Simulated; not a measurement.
**CsAu: one atom moved over a plane**

The task, for CsAu: map the energy of atom 2 (Au) over a plane.

Computed with an electronic-structure code (DFT LDA, scalar-relativistic, plane waves, PAW, unless a step's input says otherwise).

## 1. The starting structure

Symmetry: Pm-3m, No. 221, cubic system. Conventional cell: a = 4.258 Å, b = 4.258 Å, c = 4.258 Å, α = 90.00°, β = 90.00°, γ = 90.00°. Around Cs (site symmetry m-3m) lie 8 Au at 3.69 Å. Around Au (site symmetry m-3m) lie 8 Cs at 3.69 Å.

As a file:

```cif
data_structure
_symmetry_space_group_name_H-M 'P 1'
_symmetry_Int_Tables_number 1
_cell_length_a 4.2580
_cell_length_b 4.2580
_cell_length_c 4.2580
_cell_angle_alpha 90.000
_cell_angle_beta 90.000
_cell_angle_gamma 90.000
_cell_volume 77.20
loop_
_atom_site_label
_atom_site_type_symbol
_atom_site_fract_x
_atom_site_fract_y
_atom_site_fract_z
_atom_site_occupancy
Cs1 Cs 0.50000 0.50000 0.50000 1
Au1 Au 0.00000 0.00000 0.00000 1
```

The cell is taken as given, not relaxed at this level.

## 2. The reference cell

Reference values: F = -18370.1078 eV; pressure -2.15 GPa; largest force 0.000 eV/Å; gap on the mesh 0.89 eV. It was computed beforehand with the settings of the runs below.

## 3. Next: one atom moved over a plane

Atom 2 (Au) is moved by p along (1.000, 0.000, 0.000) and q along (0.000, 1.000, 0.000) (Å), all else fixed; its images in the other cells move with it. Points alike by symmetry are run once.

## 4. p = -0.300, q = -0.300

File input.yaml:

```yaml
crystal:
  lattice:
    - [4.258, 0.0, 0.0]
    - [0.0, 4.258, 0.0]
    - [0.0, 0.0, 4.258]
  atoms:
    - { symbol: Cs, position: [0.5, 0.5, 0.5] }
    - { symbol: Au, position: [-0.070455613, -0.070455613, 0.0] }
basis:
  ecutwfc: 420
kpoints:
  mp_grid: { grid: [6, 6, 6] }
hamiltonian:
  xc: lda
scf:
  occupations: { method: gaussian, width: 0.05 }
output:
  forces: true
  stress: true
  eigenvalues: true
```

Command:

```bash
$ dft run input.yaml --threads 1 --pin off --max-ram 2560MiB --backend cpu --events-out ev --progress --plain --runs-dir out
```

What it wrote (excerpt; [...] marks lines left out):

```text
Warning: RAYON_NUM_THREADS=1 ignored (pool sized by the plan → 1); use --threads N
[...]
Pseudopotentials: kind: paw
Pseudopotential: Cs, paw, valence charge 9, recommended cutoff 420 eV (normal), Cs.paw
Pseudopotential: Au, paw, valence charge 19, recommended cutoff 420 eV (normal), Au.paw
Functional definition: SPW92
[...]
Crystal: 2 atoms, lattice volume = 77.200 Å³
Basis set: ecut = 420 eV, 1503 PW (Γ)
Bands: 18, of which v1, the nominal top of the filled ones, is band 14 counted from 1 (13 counted from 0)
Symmetry: 4 space group operations
Space group: Amm2 (ITA 38), of the structure as read, at distance tolerance 4.3e-5 Å
k-points: 52 of 216 (time reversal used)
[...]
SCF iter   1: F=—  HF=-18370.047667 eV  |F-HF|=—  |Δ(HF+E_count)|=         —  Δρ=3.62e-3  dr2=9.23e-3  ethr=1.77e-3  ⟨swp⟩=6.1  Hψ=4869  notcnv=0
[...]
SCF iter   6: F=-18370.045709 eV  HF=-18370.045709 eV  |F-HF|=5.05e-8  |Δ(HF+E_count)|=   1.02e-8  Δρ=8.75e-6  dr2=8.01e-8  ethr=3.57e-10  ⟨swp⟩=6.1  Hψ=4529  notcnv=0
[...]
SCF converged after 6 iterations
Free energy (F): -18370.045709 eV
[...]
E sigma→0 (E₀):  -18370.045709 eV
Fermi energy:    7.045227 eV
[...]
--- Forces (eV/Å), atoms counted from 1 ---
  atom   1  Cs    -0.23080893    -0.23080893     0.00000000
  atom   2  Au     0.23052455     0.23052455     0.00000000
[...]
--- Stress (GPa, compression-positive) ---
       -1.577356       0.575039       0.000000
        0.575039      -1.577356       0.000000
        0.000000       0.000000      -1.390925
  P = ⅓ Tr σ = -1.5152 GPa (-15.152 kbar)
--- Band table (eV; the first three rows and the last of 52) ---
  k-point 0: bands = ["-97.0281", "-48.3565", "-48.3519", "-48.3448", "-14.6608", "-1.1994", "-1.1694", "-1.1514", "3.6608", "4.1727", "4.2317", "4.5859", "4.6142", "4.6399", "10.3640", "10.6142", "13.1408", "13.3697"]
[...]
```

Run time: 7.2 s. Hardware: 1 thread of Arm Neoverse V1, shared host; peak memory 0.37 GiB.

## 5. At p = -0.300, q = 0.000

input.yaml, as its differences from that of step 4:

```diff
@@ -7,3 +7,3 @@
     - { symbol: Cs, position: [0.5, 0.5, 0.5] }
-    - { symbol: Au, position: [-0.070455613, -0.070455613, 0.0] }
+    - { symbol: Au, position: [-0.070455613, 0.0, 0.0] }
 basis:
```

Command:

```bash
$ dft run input.yaml --threads 1 --pin off --max-ram 2560MiB --backend cpu --events-out ev --progress --plain --runs-dir out
```

What it wrote (excerpt; [...] marks lines left out):

```text
[...]
SCF converged after 6 iterations
Free energy (F): -18370.080091 eV
[...]
E sigma→0 (E₀):  -18370.080091 eV
Fermi energy:    7.075530 eV
[...]
--- Forces (eV/Å), atoms counted from 1 ---
  atom   1  Cs    -0.18651297     0.00000000     0.00000000
  atom   2  Au     0.18629972    -0.00000000     0.00000000
[...]
--- Stress (GPa, compression-positive) ---
       -1.928088       0.000000       0.000000
        0.000000      -1.805534       0.000000
        0.000000       0.000000      -1.805534
  P = ⅓ Tr σ = -1.8464 GPa (-18.464 kbar)
--- Band table (eV; the first three rows and the last of 40) ---
  k-point 0: bands = ["-97.0023", "-48.3275", "-48.3275", "-48.3198", "-14.6682", "-1.1730", "-1.1634", "-1.1634", "3.6374", "4.1923", "4.2513", "4.6086", "4.6505", "4.6505", "10.4551", "10.7383", "13.1453", "13.1453"]
[...]
```

Run time: 5.4 s. Hardware: 1 thread of Arm Neoverse V1, shared host; peak memory 0.35 GiB.

## 6. Point p = -0.300, q = -0.150

input.yaml, as its differences from that of step 5:

```diff
@@ -7,3 +7,3 @@
     - { symbol: Cs, position: [0.5, 0.5, 0.5] }
-    - { symbol: Au, position: [-0.070455613, 0.0, 0.0] }
+    - { symbol: Au, position: [-0.070455613, -0.0352278065, 0.0] }
 basis:
```

Command:

```bash
$ dft run input.yaml --threads 1 --pin off --max-ram 2560MiB --backend cpu --events-out ev --progress --plain --runs-dir out
```

What it wrote (excerpt; [...] marks lines left out):

```text
Warning: RAYON_NUM_THREADS=1 ignored (pool sized by the plan → 1); use --threads N
[...]
Pseudopotentials: kind: paw
Pseudopotential: Cs, paw, valence charge 9, recommended cutoff 420 eV (normal), Cs.paw
Pseudopotential: Au, paw, valence charge 19, recommended cutoff 420 eV (normal), Au.paw
Functional definition: SPW92
[...]
Crystal: 2 atoms, lattice volume = 77.200 Å³
Basis set: ecut = 420 eV, 1503 PW (Γ)
Bands: 18, of which v1, the nominal top of the filled ones, is band 14 counted from 1 (13 counted from 0)
Symmetry: 2 space group operations
Space group: Pm (ITA 6), of the structure as read, at distance tolerance 4.3e-5 Å
k-points: 80 of 216 (time reversal used)
[...]
SCF iter   1: F=—  HF=-18370.073582 eV  |F-HF|=—  |Δ(HF+E_count)|=         —  Δρ=3.64e-3  dr2=9.55e-3  ethr=1.77e-3  ⟨swp⟩=6.0  Hψ=7497  notcnv=0
[...]
SCF iter   6: F=-18370.071544 eV  HF=-18370.071544 eV  |F-HF|=2.27e-8  |Δ(HF+E_count)|=   1.54e-8  Δρ=7.04e-6  dr2=4.67e-8  ethr=3.57e-10  ⟨swp⟩=6.0  Hψ=6906  notcnv=0
[...]
SCF converged after 6 iterations
Free energy (F): -18370.071544 eV
[...]
E sigma→0 (E₀):  -18370.071544 eV
Fermi energy:    7.067968 eV
[...]
--- Forces (eV/Å), atoms counted from 1 ---
  atom   1  Cs    -0.19764127    -0.11422021     0.00000000
  atom   2  Au     0.19741944     0.11406983     0.00000000
[...]
--- Stress (GPa, compression-positive) ---
       -1.840944       0.290304       0.000000
        0.290304      -1.745668       0.000000
        0.000000       0.000000      -1.702392
  P = ⅓ Tr σ = -1.7630 GPa (-17.630 kbar)
--- Band table (eV; the first three rows and the last of 80) ---
  k-point 0: bands = ["-97.0089", "-48.3349", "-48.3333", "-48.3266", "-14.6662", "-1.1823", "-1.1647", "-1.1575", "3.6434", "4.1901", "4.2433", "4.6047", "4.6395", "4.6478", "10.4432", "10.6898", "13.1440", "13.2231"]
[...]
```

It took 11 s on 1 thread of Arm Neoverse V1, shared host; peak memory 0.4 GiB.

## 7. At p = -0.150, q = 0.000

input.yaml, as its differences from that of step 6:

```diff
@@ -7,3 +7,3 @@
     - { symbol: Cs, position: [0.5, 0.5, 0.5] }
-    - { symbol: Au, position: [-0.070455613, -0.0352278065, 0.0] }
+    - { symbol: Au, position: [-0.0352278065, 0.0, 0.0] }
 basis:
```

Command:

```bash
$ dft run input.yaml --threads 1 --pin off --max-ram 2560MiB --backend cpu --events-out ev --progress --plain --runs-dir out
```

What it wrote (excerpt; [...] marks lines left out):

```text
Warning: RAYON_NUM_THREADS=1 ignored (pool sized by the plan → 1); use --threads N
[...]
Pseudopotentials: kind: paw
Pseudopotential: Cs, paw, valence charge 9, recommended cutoff 420 eV (normal), Cs.paw
Pseudopotential: Au, paw, valence charge 19, recommended cutoff 420 eV (normal), Au.paw
Functional definition: SPW92
[...]
Crystal: 2 atoms, lattice volume = 77.200 Å³
Basis set: ecut = 420 eV, 1503 PW (Γ)
Bands: 18, of which v1, the nominal top of the filled ones, is band 14 counted from 1 (13 counted from 0)
Symmetry: 8 space group operations
Space group: P4mm (ITA 99), of the structure as read, at distance tolerance 4.3e-5 Å
k-points: 40 of 216 (time reversal used)
[...]
SCF iter   1: F=—  HF=-18370.103074 eV  |F-HF|=—  |Δ(HF+E_count)|=         —  Δρ=3.67e-3  dr2=1.00e-2  ethr=1.77e-3  ⟨swp⟩=6.1  Hψ=3706  notcnv=0
[...]
SCF iter   6: F=-18370.100906 eV  HF=-18370.100906 eV  |F-HF|=2.81e-9  |Δ(HF+E_count)|=   2.41e-8  Δρ=5.51e-6  dr2=2.21e-8  ethr=3.57e-10  ⟨swp⟩=6.0  Hψ=3391  notcnv=0
[...]
SCF converged after 6 iterations
Free energy (F): -18370.100906 eV
[...]
E sigma→0 (E₀):  -18370.100906 eV
Fermi energy:    7.114169 eV
[...]
--- Forces (eV/Å), atoms counted from 1 ---
  atom   1  Cs    -0.09171347     0.00000000     0.00000000
  atom   2  Au     0.09161334    -0.00000000     0.00000000
[...]
--- Stress (GPa, compression-positive) ---
       -2.092220       0.000000       0.000000
        0.000000      -2.064825       0.000000
        0.000000       0.000000      -2.064825
  P = ⅓ Tr σ = -2.0740 GPa (-20.740 kbar)
--- Band table (eV; the first three rows and the last of 40) ---
  k-point 0: bands = ["-96.9856", "-48.3086", "-48.3086", "-48.3066", "-14.6750", "-1.1658", "-1.1632", "-1.1632", "3.6211", "4.2265", "4.2413", "4.6453", "4.6559", "4.6559", "10.6358", "10.7138", "13.1480", "13.1480"]
[...]
```

Run time: 5.7 s. Hardware: 1 thread of Arm Neoverse V1, shared host; peak memory 0.35 GiB.

## 8. Point p = -0.150, q = -0.150

input.yaml, as its differences from that of step 7:

```diff
@@ -7,3 +7,3 @@
     - { symbol: Cs, position: [0.5, 0.5, 0.5] }
-    - { symbol: Au, position: [-0.0352278065, 0.0, 0.0] }
+    - { symbol: Au, position: [-0.0352278065, -0.0352278065, 0.0] }
 basis:
```

Command:

```bash
$ dft run input.yaml --threads 1 --pin off --max-ram 2560MiB --backend cpu --events-out ev --progress --plain --runs-dir out
```

What it wrote (excerpt; [...] marks lines left out):

```text
Warning: RAYON_NUM_THREADS=1 ignored (pool sized by the plan → 1); use --threads N
[...]
Pseudopotentials: kind: paw
Pseudopotential: Cs, paw, valence charge 9, recommended cutoff 420 eV (normal), Cs.paw
Pseudopotential: Au, paw, valence charge 19, recommended cutoff 420 eV (normal), Au.paw
Functional definition: SPW92
[...]
Crystal: 2 atoms, lattice volume = 77.200 Å³
Basis set: ecut = 420 eV, 1503 PW (Γ)
Bands: 18, of which v1, the nominal top of the filled ones, is band 14 counted from 1 (13 counted from 0)
Symmetry: 4 space group operations
Space group: Amm2 (ITA 38), of the structure as read, at distance tolerance 4.3e-5 Å
k-points: 52 of 216 (time reversal used)
[...]
SCF iter   1: F=—  HF=-18370.095835 eV  |F-HF|=—  |Δ(HF+E_count)|=         —  Δρ=3.66e-3  dr2=9.96e-3  ethr=1.77e-3  ⟨swp⟩=6.1  Hψ=4872  notcnv=0
[...]
SCF iter   6: F=-18370.093623 eV  HF=-18370.093623 eV  |F-HF|=5.39e-9  |Δ(HF+E_count)|=   4.31e-8  Δρ=5.54e-6  dr2=2.38e-8  ethr=3.57e-10  ⟨swp⟩=6.0  Hψ=4349  notcnv=0
[...]
SCF converged after 6 iterations
Free energy (F): -18370.093623 eV
[...]
E sigma→0 (E₀):  -18370.093623 eV
Fermi energy:    7.102238 eV
[...]
--- Forces (eV/Å), atoms counted from 1 ---
  atom   1  Cs    -0.09740202    -0.09740202     0.00000000
  atom   2  Au     0.09729269     0.09729269     0.00000000
[...]
--- Stress (GPa, compression-positive) ---
       -2.006185       0.146931       0.000000
        0.146931      -2.006185       0.000000
        0.000000       0.000000      -1.974793
  P = ⅓ Tr σ = -1.9957 GPa (-19.957 kbar)
--- Band table (eV; the first three rows and the last of 52) ---
  k-point 0: bands = ["-96.9915", "-48.3152", "-48.3141", "-48.3124", "-14.6726", "-1.1717", "-1.1634", "-1.1599", "3.6269", "4.2221", "4.2369", "4.6392", "4.6475", "4.6538", "10.6067", "10.6819", "13.1468", "13.2050"]
[...]
```

Run time: 7.5 s. Hardware: 1 thread of Arm Neoverse V1, shared host; peak memory 0.37 GiB.

## 9. Results of the scan

Energy above the undisturbed cell in eV/cell; points alike by symmetry are filled in, and a dash was not computed:

```csv
p \ q,-0.300,-0.150,0.000,0.150,0.300
-0.300,0.062,0.036,0.028,0.036,0.062
-0.150,0.036,0.014,0.007,0.014,0.036
0.000,0.028,0.007,0.000,0.007,0.028
0.150,0.036,0.014,0.007,0.014,0.036
0.300,0.062,0.036,0.028,0.036,0.062
```

Pressure in GPa:

| p \ q | -0.300 | -0.150 | 0.000 | 0.150 | 0.300 |
| --- | --- | --- | --- | --- | --- |
| -0.300 | -1.5 | -1.8 | -1.8 | -1.8 | -1.5 |
| -0.150 | -1.8 | -2.0 | -2.1 | -2.0 | -1.8 |
| 0.000 | -1.8 | -2.1 | -2.2 | -2.1 | -1.8 |
| 0.150 | -1.8 | -2.0 | -2.1 | -2.0 | -1.8 |
| 0.300 | -1.5 | -1.8 | -1.8 | -1.8 | -1.5 |

Gap on the mesh in eV:

```
 p \ q  -0.300  -0.150  0.000  0.150  0.300
-0.300    1.17    1.08   1.05   1.08   1.17
-0.150    1.08    0.97   0.93   0.97   1.08
 0.000    1.05    0.93   0.89   0.93   1.05
 0.150    1.08    0.97   0.93   0.97   1.08
 0.300    1.17    1.08   1.05   1.08   1.17
```

## 10. Summary of results

| quantity | value |
| --- | --- |
| highest point | 0.062 eV/cell at (p, q) = (-0.300, -0.300) |
| lowest point away from the origin | 0.007 eV/cell at (-0.150, 0.000) |

What this shows: The undisturbed cell is the lowest computed point. The gap on the mesh runs from 0.89 to 1.17 eV over the map. These runs have no spin-orbit coupling; with Au it would split and shift bands.

These are semilocal Kohn-Sham gaps, which aren't the measured quantity. Such gaps usually fall short of the measured ones.
